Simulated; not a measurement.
Relaxation of a periodic cell of 49 atoms, Si₁₆GeO₃₂ (host SiO2, host structure P6_3/mmc, interstitial Ge), to a largest force component of 0.03 eV/Å in at most 60 steps.

Theory: DFT PBEsol, scalar-relativistic, plane waves, PAW. Settings: PAW set soft_1, cutoff 420 eV, k mesh 1x1x2, gaussian smearing 0.05 eV, no spin polarisation.

```xyz
49
Lattice="-5.0520 -8.7503 0.0000 7.5780 -4.3752 0.0000 0.0000 0.0000 8.2700" Properties=species:S:1:pos:R:3:forces:R:3
Si 0.000 -5.834 3.621 -0.05 0.01 -0.21
Si 2.526 -7.292 7.756 -0.90 -0.57 -0.73
Si 0.000 -5.834 0.514 -0.16 -0.04 0.37
Si 2.526 -7.292 4.649 -0.09 -0.09 0.30
O 0.000 -5.834 2.067 0.02 0.01 -0.08
O 2.526 -7.292 6.202 -0.31 -0.15 0.24
O -1.263 -6.563 0.000 0.07 0.02 0.03
O 2.526 -8.750 4.135 -0.01 0.05 0.00
O 1.263 -6.563 0.000 0.22 -0.01 -0.01
O -1.263 -6.563 4.135 0.04 0.00 -0.03
O 2.526 -8.750 0.000 0.06 0.21 -0.01
O 1.263 -6.563 4.135 0.04 -0.02 0.00
Si 5.052 -5.834 3.621 0.00 0.00 -0.32
Si 0.000 -2.917 7.756 0.89 -0.52 -0.74
Si 5.052 -5.834 0.514 0.08 0.00 4.01
Si 0.000 -2.917 4.649 0.13 -0.08 0.34
O 5.052 -5.834 2.067 0.00 0.00 -0.48
O 0.000 -2.917 6.202 0.28 -0.15 0.23
O 3.789 -6.563 0.000 -0.17 -0.05 1.42
O 0.000 -4.375 4.135 0.00 0.04 -0.01
O -1.263 -2.188 0.000 0.19 -0.10 1.46
O 3.789 -6.563 4.135 -0.09 -0.04 -0.62
O 0.000 -4.375 0.000 -0.05 0.18 0.00
O -1.263 -2.188 4.135 0.06 -0.02 -0.59
Si 2.526 -1.458 3.621 -0.03 0.04 -0.22
Si 5.052 -2.917 7.756 0.03 1.03 -0.72
Si 2.526 -1.458 0.514 -0.03 0.15 0.37
Si 5.052 -2.917 4.649 0.03 0.13 0.31
O 2.526 -1.458 2.067 0.00 -0.02 -0.08
O 5.052 -2.917 6.202 -0.02 0.34 0.23
O 1.263 -2.188 0.000 -0.18 -0.04 0.00
O 5.052 -4.375 4.135 0.00 0.09 -0.61
O 3.789 -2.188 0.000 0.11 -0.18 -0.01
O 1.263 -2.188 4.135 -0.03 -0.02 -0.01
O 5.052 -4.375 0.000 -0.03 0.21 1.47
O 3.789 -2.188 4.135 0.04 -0.03 0.00
Si 2.526 -10.209 3.621 0.05 -0.03 -0.21
Si -2.526 -7.292 7.756 -0.03 0.02 -0.43
Si 2.526 -10.209 0.514 0.14 -0.08 0.37
Si -2.526 -7.292 4.649 -0.03 0.02 0.35
O 2.526 -10.209 2.067 -0.02 0.01 -0.08
O -2.526 -7.292 6.202 0.02 -0.02 0.04
O 1.263 -10.938 0.000 -0.14 -0.15 -0.01
O -2.526 -8.750 4.135 0.02 -0.03 -0.03
O -3.789 -6.563 0.000 -0.05 0.03 0.04
O 1.263 -10.938 4.135 -0.05 -0.02 0.00
O -2.526 -8.750 0.000 0.02 -0.07 0.03
O -3.789 -6.563 4.135 -0.02 0.01 -0.04
Ge 5.043 -5.834 6.480 0.00 -0.07 -5.35
```

Problem. Where does it end, and by what steps?

Solution. The run converged. Limits of this set-up: coarse k mesh, PAW files made for another functional, a small cell, in which the defect meets its images. After 36 steps the energy has fallen by 9.701 eV; Ge49 moved furthest, 1.49 Å.

```json
{"step": "0", "energy less start (eV)": "0.0000", "largest force component (eV/Å)": "5.347", "accepted": "yes"}
{"step": "2", "energy less start (eV)": "-0.9864", "largest force component (eV/Å)": "0.730", "accepted": "yes"}
{"step": "4", "energy less start (eV)": "-1.7235", "largest force component (eV/Å)": "2.293", "accepted": "yes"}
{"step": "6", "energy less start (eV)": "-2.5934", "largest force component (eV/Å)": "1.207", "accepted": "yes"}
{"step": "8", "energy less start (eV)": "-3.2849", "largest force component (eV/Å)": "0.606", "accepted": "yes"}
{"step": "10", "energy less start (eV)": "-4.8370", "largest force component (eV/Å)": "1.129", "accepted": "yes"}
{"step": "12", "energy less start (eV)": "-7.2868", "largest force component (eV/Å)": "0.816", "accepted": "yes"}
{"step": "14", "energy less start (eV)": "-9.0289", "largest force component (eV/Å)": "0.767", "accepted": "yes"}
{"step": "16", "energy less start (eV)": "-9.3904", "largest force component (eV/Å)": "0.480", "accepted": "yes"}
{"step": "18", "energy less start (eV)": "-9.4299", "largest force component (eV/Å)": "0.294", "accepted": "yes"}
{"step": "20", "energy less start (eV)": "-9.5190", "largest force component (eV/Å)": "0.479", "accepted": "no"}
{"step": "22", "energy less start (eV)": "-9.5971", "largest force component (eV/Å)": "0.090", "accepted": "yes"}
{"step": "24", "energy less start (eV)": "-9.6023", "largest force component (eV/Å)": "0.440", "accepted": "yes"}
{"step": "26", "energy less start (eV)": "-9.6120", "largest force component (eV/Å)": "0.247", "accepted": "yes"}
{"step": "28", "energy less start (eV)": "-9.6521", "largest force component (eV/Å)": "0.139", "accepted": "yes"}
{"step": "30", "energy less start (eV)": "-9.5141", "largest force component (eV/Å)": "0.570", "accepted": "no"}
{"step": "32", "energy less start (eV)": "-9.6927", "largest force component (eV/Å)": "0.187", "accepted": "yes"}
{"step": "34", "energy less start (eV)": "-9.6995", "largest force component (eV/Å)": "0.050", "accepted": "yes"}
{"step": "36", "energy less start (eV)": "-9.7008", "largest force component (eV/Å)": "0.022", "accepted": "yes"}
```

```xyz
49
Lattice="-5.0520 -8.7503 0.0000 7.5780 -4.3752 0.0000 0.0000 0.0000 8.2700" Properties=species:S:1:pos:R:3
Si -0.075 -5.507 3.588
Si 2.228 -7.684 7.787
Si 0.097 -5.665 0.501
Si 2.388 -7.152 4.651
O -0.451 -5.543 2.018
O 2.074 -7.175 6.245
O -1.169 -5.991 -0.465
O 2.716 -8.592 4.020
O 1.191 -6.853 0.435
O -1.377 -5.909 4.459
O 1.908 -9.268 -0.445
O 1.123 -6.546 3.867
Si 4.919 -5.769 3.474
Si 0.308 -2.778 7.880
Si 4.968 -6.279 0.336
Si 0.077 -2.596 4.660
O 4.706 -6.347 2.021
O -0.040 -2.785 6.276
O 3.740 -7.469 0.072
O 0.432 -4.017 3.986
O -0.985 -2.379 0.490
O 3.671 -6.151 4.489
O 0.789 -4.280 0.012
O -1.410 -2.101 4.263
Si 2.659 -1.214 3.672
Si 5.060 -3.364 7.748
Si 2.899 -1.260 0.489
Si 5.021 -2.977 4.656
O 2.805 -1.489 2.089
O 5.086 -3.596 6.142
O 1.506 -1.725 -0.189
O 5.140 -4.162 3.548
O 4.125 -2.096 -0.137
O 1.137 -1.474 4.194
O 4.512 -4.690 0.199
O 3.597 -2.232 4.495
Si 2.410 -10.116 3.587
Si -2.400 -7.051 7.757
Si 2.362 -10.528 0.478
Si -2.514 -7.050 4.642
O 2.024 -10.180 2.021
O -2.837 -7.266 6.214
O 1.529 -11.821 -0.020
O -1.969 -8.437 3.997
O -3.635 -6.456 0.340
O 1.162 -10.657 4.458
O -1.912 -8.445 0.155
O -3.863 -6.649 3.856
Ge 4.986 -7.320 6.331
```

Time of the run: 4.9 min on 2 threads of Intel(R) Xeon(R) Platinum 8488C (Sapphire Rapids), on a shared host, peak memory 1.6 GiB.
